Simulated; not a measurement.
# C3H3CuO2: one molecule under many settings

Aim: run C3H3CuO2 under a spread of inputs, and see what each costs and gives.

Computed with an electronic-structure code, Gaussian basis. Level: the settings change from run to run.

## 1. The molecule

An earlier PBE0-D4 in a triple-zeta def2 set relaxation fixed the geometry.

SMILES `C1=C[O][Cu-][O+]=C1`, 9 atoms, charge 0, spin multiplicity 1.

Atoms are counted from 1 here; the program's logs count them from 0.

Bond lengths: C1–C2 1.402 Å, C1–C6 1.402 Å, C1–H7 1.084 Å, C2–O3 1.264 Å, C2–H8 1.100 Å, O3–Cu4 1.915 Å, Cu4–O5 1.915 Å, O5–C6 1.264 Å, C6–H9 1.100 Å. Angles: C2–C1–C6 129.9°, C2–C1–H7 115.1°, C6–C1–H7 115.1°, C1–C2–O3 129.9°, C1–C2–H8 115.0°, O3–C2–H8 115.1°, C2–O3–Cu4 108.9°, O3–Cu4–O5 112.6°, Cu4–O5–C6 108.9°, C1–C6–O5 129.9°, C1–C6–H9 115.0°, O5–C6–H9 115.1°.

## 2. B2PLYP/def2-SVPD

Options: the search for lower states set to full.

in.yaml

```yaml
crystal:
  periodic: [false, false, false]
  atoms:
    - {symbol: C, position_ang: [0.547187, 0.219901, 0.404386]}
    - {symbol: C, position_ang: [0.615975, -1.126858, 0.020971]}
    - {symbol: O, position_ang: [-0.176954, -1.808260, -0.689136]}
    - {symbol: Cu, position_ang: [-1.630887, -0.692236, -1.242499]}
    - {symbol: O, position_ang: [-1.476512, 1.097314, -0.579686]}
    - {symbol: C, position_ang: [-0.420372, 1.190271, 0.108228]}
    - {symbol: H, position_ang: [1.366979, 0.563214, 1.024245]}
    - {symbol: H, position_ang: [1.494112, -1.673260, 0.395517]}
    - {symbol: H, position_ang: [-0.231026, 2.183713, 0.540877]}
basis:
  gaussian: {orbitals: def2-SVPD}
hamiltonian: {xc: {name: B2PLYP}}
scf: {lower_state_search: full}
output: {forces: true}
```

The run is started by

```console
$ dft run in.yaml --threads 4 --pin off --events-out ev --progress --plain --max-ram 11315MiB
```

The log of the run (excerpt; [...] marks lines left out):

```text
Functional definition: B2PLYP
  name "B2PLYP"
  cite "Grimme, J. Chem. Phys. 124, 034108 (2006) doi:10.1063/1.2148954"
  cite "Becke, Phys. Rev. A 38, 3098 (1988) doi:10.1103/PhysRevA.38.3098"
  cite "Lee, Yang & Parr, Phys. Rev. B 37, 785 (1988) doi:10.1103/PhysRevB.37.785"
[...]
1650 factors; integrals over basis functions are off by at most 9.2e-4 eV
[...]
mean field -51858.07835765 eV, -1905.7492289755 hartree, gradient 1.7e-6 eV, S^2 0.000000; 2 other end points of the search recorded, 0 dependent functions left out
10 core orbitals not correlated: weight in the atoms' cores, before any rotation towards them, 1.000 or more for the frozen orbitals, at most 0.000 for the correlated occupied ones
reference -51858.07852687 eV, -1905.7492351944 hartree; 23, 23 occupied and 131, 131 virtual orbitals, 1650 factors
second order -40.25956209 eV of doubles, -0.00000000 eV of singles
[...]
Total energy: -51868.94860864 eV, -1906.1487033313 hartree
Atom 0 at     0.547187     0.219901     0.404386 Å, force     0.127014     0.053191     0.095792 eV/Å
Atom 1 at     0.615975    -1.126858     0.020971 Å, force     0.430646    -0.098682     0.237042 eV/Å
Atom 2 at    -0.176954    -1.808260    -0.689136 Å, force    -0.481292    -0.336117    -0.406546 eV/Å
Atom 3 at    -1.630887    -0.692236    -1.242499 Å, force    -0.089511    -0.037487    -0.067584 eV/Å
Atom 4 at    -1.476512     1.097314    -0.579686 Å, force    -0.582493    -0.109370    -0.398243 eV/Å
Atom 5 at    -0.420372     1.190271     0.108228 Å, force     0.219827     0.371067     0.255637 eV/Å
Atom 6 at     1.366979     0.563214     1.024245 Å, force     0.174436     0.073056     0.131846 eV/Å
Atom 7 at     1.494112    -1.673260     0.395517 Å, force     0.151649    -0.072078     0.071903 eV/Å
Atom 8 at    -0.231026     2.183713     0.540877 Å, force     0.049724     0.156421     0.080152 eV/Å
Dipole moment:    -0.043221    -0.018100    -0.032709 e Å
```

Run time: 18 s. Hardware: 4 threads of Arm Neoverse V1, shared host; peak memory 0.63 GiB.

Largest force 0.714 eV/Å, dipole 0.27 D.

## 3. wPBEh/def2-SVP

Set apart from the defaults: unrestricted orbitals.

Changes to in.yaml since step 2:

```diff
@@ -13,5 +13,5 @@
 basis:
-  gaussian: {orbitals: def2-SVPD}
-hamiltonian: {xc: {name: B2PLYP}}
-scf: {lower_state_search: full}
+  gaussian: {orbitals: def2-SVP}
+magnetization: {spin_polarized: true, initial_magnetization: 0}
+hamiltonian: {xc: {name: wPBEh}}
 output: {forces: true}
```

Same command.

The log of the run (excerpt; [...] marks lines left out):

```text
Functional definition: wPBEh
  name "wPBEh"
  cite "Heyd, Scuseria & Ernzerhof, J. Chem. Phys. 118, 8207 (2003) doi:10.1063/1.1564060"
  cite "Krukau, Vydrov, Izmaylov & Scuseria, J. Chem. Phys. 125, 224106 (2006) doi:10.1063/1.2404663"
  cite "Heyd & Scuseria, J. Chem. Phys. 120, 7274 (2004) doi:10.1063/1.1668634"
  cite "Ernzerhof & Perdew, J. Chem. Phys. 109, 3313 (1998) doi:10.1063/1.476928"
  cite "Perdew, Burke & Ernzerhof, Phys. Rev. Lett. 77, 3865 (1996) doi:10.1103/PhysRevLett.77.3865"
  parent pbe
[...]
1196 factors; integrals over basis functions are off by at most 1.1e-3 eV
84 factors; integrals over basis functions are off by at most 1.0e-6 eV
[...]
mean field -51869.16831066 eV, -1906.1567772318 hartree, gradient 1.7e-5 eV, S^2 0.000000; 0 other end points of the search recorded, 0 dependent functions left out
[...]
reference -51869.16837060 eV, -1906.1567794343 hartree; 33, 33 occupied and 83, 83 virtual orbitals, 1196 factors
Total energy: -51869.16837060 eV, -1906.1567794343 hartree
Atom 0 at     0.547187     0.219901     0.404386 Å, force     0.003919     0.001641     0.002736 eV/Å
Atom 1 at     0.615975    -1.126858     0.020971 Å, force    -0.174572    -0.169030    -0.162584 eV/Å
Atom 2 at    -0.176954    -1.808260    -0.689136 Å, force    -0.063776    -0.056038    -0.057561 eV/Å
Atom 3 at    -1.630887    -0.692236    -1.242499 Å, force    -0.014198    -0.005947    -0.010638 eV/Å
Atom 4 at    -1.476512     1.097314    -0.579686 Å, force    -0.085692    -0.006550    -0.055938 eV/Å
Atom 5 at    -0.420372     1.190271     0.108228 Å, force    -0.247421    -0.007715    -0.155633 eV/Å
Atom 6 at     1.366979     0.563214     1.024245 Å, force     0.251404     0.105289     0.190037 eV/Å
Atom 7 at     1.494112    -1.673260     0.395517 Å, force     0.266293    -0.157206     0.116429 eV/Å
Atom 8 at    -0.231026     2.183713     0.540877 Å, force     0.064043     0.295556     0.133151 eV/Å
Dipole moment:    -0.082098    -0.034381    -0.062110 e Å
```

It took 4.6 s on 4 threads of Arm Neoverse V1, shared host; peak memory 0.42 GiB.

Largest force 0.332 eV/Å, dipole 0.52 D, ⟨S²⟩ 0.000.

## 4. PBEsol/def2-SVP

This run has unrestricted orbitals.

Changes to in.yaml since step 3:

```diff
@@ -15,3 +15,2 @@
 magnetization: {spin_polarized: true, initial_magnetization: 0}
-hamiltonian: {xc: {name: wPBEh}}
-output: {forces: true}
+hamiltonian: {xc: {name: PBEsol}}
```

Launched as before.

The log of the run:

```text
Functional definition: PBEsol
  name "PBEsol"
  cite "Perdew et al., Phys. Rev. Lett. 100, 136406 (2008) doi:10.1103/PhysRevLett.100.136406"
  cite "Perdew, Burke & Ernzerhof, Phys. Rev. Lett. 77, 3865 (1996) doi:10.1103/PhysRevLett.77.3865"
  parent pbesol
  exchange = pbesol_x
  correlation = pbesol_c
1318 factors; their error is unknown
mean field evaluation 1: about -51796.2094 eV, gradient 4.7e1 eV
mean field evaluation 2: about -51701.7508 eV, gradient 1.8e2 eV
mean field evaluation 4: about -51805.1965 eV, gradient 1.1e1 eV
mean field evaluation 8: about -51805.5595 eV, gradient 3.5e-1 eV
mean field evaluation 16: about -51805.4905 eV, gradient 1.0e-3 eV
mean field -51805.49050183 eV, -1903.8166609197 hartree, gradient 2.0e-5 eV, S^2 0.000000; 0 other end points of the search recorded, 0 dependent functions left out
reference -51805.49055750 eV, -1903.8166629653 hartree; 33, 33 occupied and 83, 83 virtual orbitals, 1318 factors
Total energy: -51805.49055750 eV, -1903.8166629653 hartree
```

Wall time 2.6 s (4 threads of Arm Neoverse V1, shared host).

⟨S²⟩ 0.000.

## 5. wB97M-V/cc-pVDZ

Changes to in.yaml since step 4:

```diff
@@ -13,4 +13,4 @@
 basis:
-  gaussian: {orbitals: def2-SVP}
-magnetization: {spin_polarized: true, initial_magnetization: 0}
-hamiltonian: {xc: {name: PBEsol}}
+  gaussian: {orbitals: cc-pVDZ}
+hamiltonian: {xc: {name: wB97M-V}}
+output: {forces: true}
```

Launched as before.

The log of the run (excerpt; [...] marks lines left out):

```text
Functional definition: wB97M-V
  name "wB97M-V"
  cite "Mardirossian & Head-Gordon, J. Chem. Phys. 144, 214110 (2016) doi:10.1063/1.4952647"
  cite "Becke, J. Chem. Phys. 107, 8554 (1997) doi:10.1063/1.475007"
  cite "Vydrov & Van Voorhis, J. Chem. Phys. 133, 244103 (2010) doi:10.1063/1.3521275"
  # Of w^i u^j: cxij and so on, Table III.
[...]
  gx(w, u) = 1 - cx + cx01*u + cx10*w
  gss(w, u) = css00 + css04*u^4 + css10*w + css20*w^2 + css43*w^4*u^3
  gos(w, u) = cos00 + cos10*w + (cos20 + cos21*u)*w^2 + (cos60 + cos61*u)*w^6
[...]
      + integral(e_c_pw_mod_opposite_spin*gos(b97_w_opposite, b97_u_opposite)) + vv10(b, c)
1245 factors; integrals over basis functions are off by at most 9.1e-4 eV
306 factors; integrals over basis functions are off by at most 2.2e-5 eV
[...]
Total energy: -51891.85771399 eV, -1906.9905974248 hartree
Atom 0 at     0.547187     0.219901     0.404386 Å, force     0.103290     0.043254     0.077868 eV/Å
Atom 1 at     0.615975    -1.126858     0.020971 Å, force     0.158267     0.098294     0.129551 eV/Å
Atom 2 at    -0.176954    -1.808260    -0.689136 Å, force    -0.238272    -0.356709    -0.261523 eV/Å
Atom 3 at    -1.630887    -0.692236    -1.242499 Å, force    -0.199784    -0.083666    -0.150979 eV/Å
Atom 4 at    -1.476512     1.097314    -0.579686 Å, force    -0.431663     0.076156    -0.245455 eV/Å
Atom 5 at    -0.420372     1.190271     0.108228 Å, force     0.181790     0.044096     0.128405 eV/Å
Atom 6 at     1.366979     0.563214     1.024245 Å, force     0.211785     0.088697     0.160081 eV/Å
Atom 7 at     1.494112    -1.673260     0.395517 Å, force     0.190603    -0.141626     0.074174 eV/Å
Atom 8 at    -0.231026     2.183713     0.540877 Å, force     0.023984     0.231503     0.087880 eV/Å
Dipole moment:    -0.012033    -0.005039    -0.009128 e Å
```

Wall time 13 s (4 threads of Arm Neoverse V1, shared host); peak memory 0.5 GiB.

Largest force 0.502 eV/Å, dipole 0.08 D.

## 6. wB97X/ANO-RCC-VTZP

Set apart from the defaults: unrestricted orbitals, a grid of angular degree 47.

Changes to in.yaml since step 5:

```diff
@@ -13,4 +13,5 @@
 basis:
-  gaussian: {orbitals: cc-pVDZ}
-hamiltonian: {xc: {name: wB97M-V}}
+  gaussian: {orbitals: ANO-RCC-VTZP, final_grid: {core_spheres: 20, valence_spheres: 16, degree: 47}}
+magnetization: {spin_polarized: true, initial_magnetization: 0}
+hamiltonian: {xc: {name: wB97X}}
 output: {forces: true}
```

Same command.

The log of the run (excerpt; [...] marks lines left out):

```text
Functional definition: wB97X
  name "wB97X"
  cite "Chai & Head-Gordon, J. Chem. Phys. 128, 084106 (2008) doi:10.1063/1.2834918"
  cite "Becke, J. Chem. Phys. 107, 8554 (1997) doi:10.1063/1.475007"
[...]
  # The coefficients of nought are those of the uniform gas.
[...]
      + exact_x_lr(omega)
[...]
      + integral(e_c_pw_opposite_spin*poly(b97_u_opposite, 1, cos1, cos2, cos3, cos4))
1808 factors; their error is unknown
386 factors; integrals over basis functions are off by at most 6.4e-6 eV
[...]
mean field -52290.93411538 eV, -1921.6563846719 hartree, gradient 7.3e-5 eV, S^2 0.000000; 0 other end points of the search recorded, 0 dependent functions left out
[...]
reference -52290.93405828 eV, -1921.6563825735 hartree; 33, 33 occupied and 218, 218 virtual orbitals, 1808 factors
Total energy: -52290.93405828 eV, -1921.6563825735 hartree
Relativity: scalar
Atom 0 at     0.547187     0.219901     0.404386 Å, force     0.082980     0.034750     0.062509 eV/Å
Atom 1 at     0.615975    -1.126858     0.020971 Å, force     0.079246    -0.018397     0.043329 eV/Å
Atom 2 at    -0.176954    -1.808260    -0.689136 Å, force    -0.131409     0.077908    -0.057329 eV/Å
Atom 3 at    -1.630887    -0.692236    -1.242499 Å, force     0.127127     0.053236     0.096225 eV/Å
Atom 4 at    -1.476512     1.097314    -0.579686 Å, force    -0.031067    -0.145942    -0.066012 eV/Å
Atom 5 at    -0.420372     1.190271     0.108228 Å, force     0.039759     0.068210     0.047540 eV/Å
Atom 6 at     1.366979     0.563214     1.024245 Å, force    -0.048476    -0.020295    -0.036704 eV/Å
Atom 7 at     1.494112    -1.673260     0.395517 Å, force    -0.080749     0.023390    -0.042776 eV/Å
Atom 8 at    -0.231026     2.183713     0.540877 Å, force    -0.037410    -0.072860    -0.046782 eV/Å
Dipole moment:     0.031373     0.013139     0.023694 e Å
```

Run time: 43 s. Hardware: 4 threads of Arm Neoverse V1, shared host; peak memory 1.6 GiB.

Largest force 0.168 eV/Å, dipole 0.20 D, ⟨S²⟩ 0.000.

(Part 1 of 2 ends here.)
